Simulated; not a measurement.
# N: energies, forces and stress near the listed structure, part 2 of 2

How do energy, forces, pressure and gap of N change under further strains and shifts, swapped elements, distortions that keep the symmetry, other functionals? Each case is one self-consistent run.

DFT PBE, scalar-relativistic, plane waves, PAW.

## Step 5: A distortion that keeps the symmetry

Against the listed cell: strain xx, yy, zz, yz, xz, xy = +1.1, +1.1, +1.1, +0.0, +0.0, +0.0 %.

The input, input.yaml:

```yaml
crystal:
  lattice:
    - [0.0, 1.5701702147, 1.5701702147]
    - [1.5701702147, 0.0, 1.5701702147]
    - [1.5701702147, 1.5701702147, 0.0]
  atoms:
    - { symbol: "N", position: [0.0, 0.0, 0.0] }
basis:
  ecutwfc: 420
kpoints:
  mp_grid: { grid: [22, 22, 22] }
hamiltonian:
  xc: pbe
scf:
  occupations: { method: gaussian, width: 0.1 }
output:
  forces: true
  stress: true
  eigenvalues: true
  populations: true
  write_density: true
  write_potential: true
  elf: true
  volumetric_format: npy
```

Started as:

```console
dft run input.yaml --threads 1 --pin off --max-ram 1331MiB --backend cpu --events-out ev --progress --plain --runs-dir out
```

What it wrote, shortened:

```text
Warning: RAYON_NUM_THREADS=1 ignored (pool sized by the plan → 1); use --threads N
[...]
Pseudopotentials: kind: paw
Pseudopotential: N, paw, valence charge 5, recommended cutoff 420 eV (normal), N.paw
Functional definition: PBE
[...]
Crystal: 1 atoms, lattice volume = 7.742 Å³
Basis set: ecut = 420 eV, 169 PW (Γ), exchange–correlation on 30×30×30 points (8 copies of the dense FFT grid, shifted against one another)
Bands: 7, of which v1, the nominal top of the filled ones, is band 3 counted from 1 (2 counted from 0)
Symmetry: 48 space group operations
Space group: Fm-3m (ITA 225), of the structure as read, at distance tolerance 2.0e-5 Å
k-points: 328 of 10648
[...]
SCF iter   1: F=—  HF=-379.448798 eV  |F-HF|=—  |Δ(HF+E_count)|=         —  Δρ=1.30e-3  dr2=2.09e-5  ethr=1.77e-3  ⟨swp⟩=5.0  Hψ=16283  notcnv=0
[...]
SCF iter  10: F=-379.448728 eV  HF=-379.448728 eV  |F-HF|=1.71e-13  |Δ(HF+E_count)|=   8.75e-8  Δρ=2.45e-7  dr2=6.64e-13  ethr=2.00e-9  ⟨swp⟩=5.2  Hψ=10392  notcnv=0
[...]
SCF converged after 10 iterations
Free energy (F): -379.448728 eV
[...]
E sigma→0 (E₀):  -379.446861 eV
Entropy (-TS):   -0.003734 eV (-3.734 meV/atom)
Fermi energy:    7.859914 eV
[...]
--- Forces (eV/Å), atoms counted from 1 ---
  atom   1  N      0.00000000    -0.00000000     0.00000000
[...]
--- Stress (GPa, compression-positive) ---
       -3.277309      -0.000000      -0.000000
       -0.000000      -3.277309       0.000000
        0.000000       0.000000      -3.277309
  P = ⅓ Tr σ = -3.2773 GPa (-32.773 kbar)
--- Band table (eV; the first three rows and the last of 328) ---
  k-point 0: bands = ["-11.9274", "11.7521", "11.7521", "11.7521", "30.6808", "39.4050", "39.4050"]
[...]
--- Löwdin populations: 1 site ---
  site symbol       q [e]
     0      N      4.9865
  spilling = 0.002705 (of n_electrons = 5.000000)
```

It took 9.9 s on 1 thread of an x86-64 CPU, shared host; peak memory 0.31 GiB.

Per atom:

```
atom  Löwdin electrons
  N1              4.99
```

Axes a, b and c in the maps are those of this run's conventional cell (a, b, c = 3.140, 3.140, 3.140 Å).

Density in a lattice plane of the grid's cell (edges 3.14 and 3.14 Å, at 0.000 of the third edge), which holds N.

Values in e/Å³, 12 rows by 12 columns:
```
3.27 2.75 1.51 0.55 0.25 0.15 0.13 0.15 0.25 0.55 1.51 2.75
1.90 1.51 0.85 0.40 0.26 0.25 0.26 0.25 0.26 0.40 0.85 1.51
0.65 0.55 0.40 0.32 0.40 0.55 0.65 0.55 0.40 0.32 0.40 0.55
0.26 0.25 0.26 0.40 0.85 1.51 1.90 1.51 0.85 0.40 0.26 0.25
0.13 0.15 0.25 0.55 1.51 2.75 3.27 2.75 1.51 0.55 0.25 0.15
0.11 0.13 0.26 0.65 1.90 3.27 3.58 3.27 1.90 0.65 0.26 0.13
0.13 0.15 0.25 0.55 1.51 2.75 3.27 2.75 1.51 0.55 0.25 0.15
0.26 0.25 0.26 0.40 0.85 1.51 1.90 1.51 0.85 0.40 0.26 0.25
0.65 0.55 0.40 0.32 0.40 0.55 0.65 0.55 0.40 0.32 0.40 0.55
1.90 1.51 0.85 0.40 0.26 0.25 0.26 0.25 0.26 0.40 0.85 1.51
3.27 2.75 1.51 0.55 0.25 0.15 0.13 0.15 0.25 0.55 1.51 2.75
3.58 3.27 1.90 0.65 0.26 0.13 0.11 0.13 0.26 0.65 1.90 3.27
```
Columns run along the first of these edges and rows up along the second, over one cell in 12 and 12 even steps from the bottom left corner. Atoms in the plane (fractional): N at (0.00, 0.00), N at (0.50, 0.50).

ELF in the same plane.

Ten even steps from ' ' (0.04) to '@' (0.81):
```
--++##@@@@@@%%++::              ::++%%@@@@@@##++
**##%%@@@@%%##==::              ::==**%%@@@@%%##
@@@@@@@@@@##==::........::........::++##@@@@@@@@
@@@@@@@@##++::::::::--==++==--::::::::++##%%@@@@
%%%%##**==::..::==**##%%%%%%##**==::..::==**##%%
++==--::::::::++##@@@@@@@@@@@@%%##++::::::::--==
::........::==##@@@@@@@@@@@@@@@@@@##++::........
        ::==##%%@@@@%%##**##%%@@@@%%**==::      
        ::++%%@@@@@@##++--++##@@@@@@%%++::      
        ::++%%@@@@%%++--..--++%%@@@@%%++::      
        ::++%%@@@@@@##++--++##@@@@@@%%++::      
        ::==**%%@@@@%%##**##%%@@@@%%##==::      
::........::++##@@@@@@@@@@@@@@@@@@##==::........
++==--::::::::++##%%@@@@@@@@@@@@##++::::::::--==
%%%%##**==::..::==**##%%%%%%##**==::..::==**##%%
@@@@@@%%##++::::::::--==++==--::::::::++##@@@@@@
@@@@@@@@@@##++::........::........::==##@@@@@@@@
**##%%@@@@%%**==::              ::==##%%@@@@%%##
--++##@@@@@@%%++::              ::++%%@@@@@@##++
..--++%%@@@@%%++::              ::++%%@@@@%%++--
```
Columns run along the first of these edges and rows up along the second, over one cell in 24 and 20 even steps from the bottom left corner. Atoms in the plane (fractional): N at (0.00, 0.00), N at (0.50, 0.50).

Both are smooth fields of the valence electrons: close to the nuclei they are not physical.

Maxima of ELF outside the ion cores: 0.82 in the shell around N, 0.6 Å from N.

## Step 6: A distortion of lower symmetry

Against the listed cell: strain xx, yy, zz, yz, xz, xy = -2.0, +4.0, -2.0, +0.0, +0.0, +0.0 %.

The input, input.yaml:

```yaml
crystal:
  lattice:
    - [0.0, 1.6163804827, 1.5231519661]
    - [1.5231519661, 0.0, 1.5231519661]
    - [1.5231519661, 1.6163804827, 0.0]
  atoms:
    - { symbol: "N", position: [0.0, 0.0, 0.0] }
basis:
  ecutwfc: 420
kpoints:
  mp_grid: { grid: [20, 20, 20] }
hamiltonian:
  xc: pbe
scf:
  occupations: { method: gaussian, width: 0.1 }
output:
  forces: true
  stress: true
  eigenvalues: true
```

Started as:

```console
dft run input.yaml --threads 1 --pin off --max-ram 1331MiB --backend cpu --events-out ev --progress --plain --runs-dir out
```

What it wrote, shortened:

```text
Warning: RAYON_NUM_THREADS=1 ignored (pool sized by the plan → 1); use --threads N
[...]
[... 3 set-up lines as earlier in the session ...]
[...]
Crystal: 1 atoms, lattice volume = 7.500 Å³
Basis set: ecut = 420 eV, 145 PW (Γ), exchange–correlation on 30×30×30 points (8 copies of the dense FFT grid, shifted against one another)
Bands: 7, of which v1, the nominal top of the filled ones, is band 3 counted from 1 (2 counted from 0)
Symmetry: 16 space group operations
Space group: I4/mmm (ITA 139), of the structure as read, at distance tolerance 2.0e-5 Å
k-points: 641 of 8000
[...]
SCF iter   1: F=—  HF=-379.469796 eV  |F-HF|=—  |Δ(HF+E_count)|=         —  Δρ=2.13e-3  dr2=7.62e-5  ethr=1.77e-3  ⟨swp⟩=5.0  Hψ=31962  notcnv=0
[...]
SCF iter   6: F=-379.469676 eV  HF=-379.469676 eV  |F-HF|=2.53e-9  |Δ(HF+E_count)|=   1.89e-8  Δρ=9.21e-6  dr2=3.94e-9  ethr=9.74e-10  ⟨swp⟩=2.9  Hψ=15854  notcnv=0
[...]
SCF converged after 6 iterations
Free energy (F): -379.469676 eV
[...]
E sigma→0 (E₀):  -379.468126 eV
Entropy (-TS):   -0.003099 eV (-3.099 meV/atom)
Fermi energy:    8.356881 eV
[...]
--- Forces (eV/Å), atoms counted from 1 ---
  atom   1  N      0.00000000    -0.00000000     0.00000000
[...]
--- Stress (GPa, compression-positive) ---
       -4.353166       0.000000       0.000000
        0.000000      14.056213       0.000000
        0.000000       0.000000      -4.353166
  P = ⅓ Tr σ = 1.7833 GPa (17.833 kbar)
--- Band table (eV; the first three rows and the last of 641) ---
  k-point 0: bands = ["-11.8121", "12.3147", "12.4793", "12.4793", "31.9544", "39.8234", "40.6656"]
[...]
```

It took 6.2 s on 1 thread of an x86-64 CPU, shared host; peak memory 0.32 GiB.

## Step 7: Functional and cell changed: PBEsol

What differs from the listed cell: strain xx, yy, zz, yz, xz, xy = +2.0, +2.0, +2.0, +0.0, +0.0, +0.0 %.

The input, input.yaml:

```yaml
crystal:
  lattice:
    - [0.0, 1.5847915537, 1.5847915537]
    - [1.5847915537, 0.0, 1.5847915537]
    - [1.5847915537, 1.5847915537, 0.0]
  atoms:
    - { symbol: "N", position: [0.0, 0.0, 0.0] }
basis:
  ecutwfc: 420
kpoints:
  mp_grid: { grid: [22, 22, 22] }
hamiltonian:
  xc: pbesol
scf:
  occupations: { method: gaussian, width: 0.1 }
output:
  forces: true
  stress: true
  eigenvalues: true
```

Started as:

```console
dft run input.yaml --threads 1 --pin off --max-ram 1331MiB --backend cpu --events-out ev --progress --plain --runs-dir out
```

What it wrote, shortened:

```text
Warning: RAYON_NUM_THREADS=1 ignored (pool sized by the plan → 1); use --threads N
[...]
[... 2 set-up lines as earlier in the session ...]
Functional definition: PBEsol
[...]
Crystal: 1 atoms, lattice volume = 7.961 Å³
Basis set: ecut = 420 eV, 169 PW (Γ), exchange–correlation on 30×30×30 points (8 copies of the dense FFT grid, shifted against one another)
Bands: 7, of which v1, the nominal top of the filled ones, is band 3 counted from 1 (2 counted from 0)
[... 2 set-up lines as earlier in the session ...]
k-points: 328 of 10648
[...]
SCF iter   1: F=—  HF=-374.129877 eV  |F-HF|=—  |Δ(HF+E_count)|=         —  Δρ=1.03e-2  dr2=5.32e-3  ethr=1.77e-3  ⟨swp⟩=5.1  Hψ=16249  notcnv=0
[...]
SCF iter   6: F=-374.126802 eV  HF=-374.126802 eV  |F-HF|=2.32e-8  |Δ(HF+E_count)|=   4.55e-7  Δρ=2.63e-5  dr2=3.66e-8  ethr=2.00e-9  ⟨swp⟩=3.7  Hψ=8810  notcnv=0
[...]
SCF converged after 6 iterations
Free energy (F): -374.126802 eV
[...]
E sigma→0 (E₀):  -374.124861 eV
Entropy (-TS):   -0.003883 eV (-3.883 meV/atom)
Fermi energy:    7.384167 eV
[...]
--- Forces (eV/Å), atoms counted from 1 ---
  atom   1  N     -0.00000000     0.00000000     0.00000000
[...]
--- Stress (GPa, compression-positive) ---
      -16.454294       0.000000       0.000000
       -0.000000     -16.454294       0.000000
       -0.000000      -0.000000     -16.454294
  P = ⅓ Tr σ = -16.4543 GPa (-164.543 kbar)
--- Band table (eV; the first three rows and the last of 328) ---
  k-point 0: bands = ["-12.0933", "11.1866", "11.1866", "11.1866", "29.4262", "38.4111", "38.4111"]
[...]
```

Run time: 3.7 s. Hardware: 1 thread of an x86-64 CPU, shared host; peak memory 0.29 GiB.

## Step 8: A distortion that keeps the symmetry

What differs from the listed cell: strain xx, yy, zz, yz, xz, xy = +2.1, +2.1, +2.1, +0.0, +0.0, +0.0 %.

The input, input.yaml:

```yaml
crystal:
  lattice:
    - [0.0, 1.5869202715, 1.5869202715]
    - [1.5869202715, 0.0, 1.5869202715]
    - [1.5869202715, 1.5869202715, 0.0]
  atoms:
    - { symbol: "N", position: [0.0, 0.0, 0.0] }
basis:
  ecutwfc: 420
kpoints:
  mp_grid: { grid: [22, 22, 22] }
hamiltonian:
  xc: pbe
scf:
  occupations: { method: gaussian, width: 0.1 }
output:
  forces: true
  stress: true
  eigenvalues: true
```

Started as:

```console
dft run input.yaml --threads 1 --pin off --max-ram 1331MiB --backend cpu --events-out ev --progress --plain --runs-dir out
```

What it wrote, shortened:

```text
Warning: RAYON_NUM_THREADS=1 ignored (pool sized by the plan → 1); use --threads N
[...]
[... 3 set-up lines as earlier in the session ...]
[...]
Crystal: 1 atoms, lattice volume = 7.993 Å³
Basis set: ecut = 420 eV, 169 PW (Γ), exchange–correlation on 32×32×32 points (8 copies of the dense FFT grid, shifted against one another)
Bands: 7, of which v1, the nominal top of the filled ones, is band 3 counted from 1 (2 counted from 0)
[... 2 set-up lines as earlier in the session ...]
k-points: 328 of 10648
[...]
SCF iter   1: F=—  HF=-379.439769 eV  |F-HF|=—  |Δ(HF+E_count)|=         —  Δρ=1.40e-3  dr2=4.65e-5  ethr=1.77e-3  ⟨swp⟩=5.1  Hψ=16263  notcnv=0
[...]
  point 2 (-, 4.0e-4 eV away): F - F(close) = +1.698e-4 eV
The SCF converged. Along the directions that its mixing steps explored, a Ritz value of the dielectric operator 1 − χ₀K read negative at each of the last 4 readings (its real part and the size of its imaginary part sum to between -19 and -6.4).
The result is that of the SCF whose close was followed: no lower state was reached; 0 iterations were spent on what was left
SCF converged after 10 iterations
Free energy (F): -379.439711 eV
[...]
E sigma→0 (E₀):  -379.437709 eV
Entropy (-TS):   -0.004004 eV (-4.004 meV/atom)
Fermi energy:    7.364985 eV
[...]
--- Forces (eV/Å), atoms counted from 1 ---
  atom   1  N      0.00000000    -0.00000000    -0.00000000
[...]
--- Stress (GPa, compression-positive) ---
       -8.129328       0.000000       0.000000
       -0.000000      -8.129328      -0.000000
       -0.000000       0.000000      -8.129328
  P = ⅓ Tr σ = -8.1293 GPa (-81.293 kbar)
--- Band table (eV; the first three rows and the last of 328) ---
  k-point 0: bands = ["-12.0420", "11.1008", "11.1008", "11.1008", "29.4447", "38.5216", "38.5216"]
[...]
```

It took 8.5 s on 1 thread of an x86-64 CPU, shared host; peak memory 0.3 GiB.

## Step 9: All points side by side

What follows sums up all 2 parts.

```
step                                              case  energy (meV/atom)  pressure (GPa)  largest force (eV/Å)  gap on the mesh (eV)
   3  substitution of an element, cell strained: N → P                n/a            -9.1                  0.00                  0.00
   5              a distortion that keeps the symmetry               +0.0            -3.3                  0.00                  0.00
   6                    a distortion of lower symmetry             -21.3*             1.8                  0.00                  0.00
   7               functional and cell changed: PBEsol                n/a           -16.5                  0.00                  0.00
   8              a distortion that keeps the symmetry               +9.2            -8.1                  0.00                  0.00
```

Energies are counted from step 5, with the smearing taken to zero; a star marks another k mesh, which can shift energies by itself, so starred rows don't rank against the others. Other atoms or functionals have another zero of energy (n/a). A gap of 0.00 means none on the mesh at this level.

The distorted cells of the listed formula and level show no gap on the mesh. 
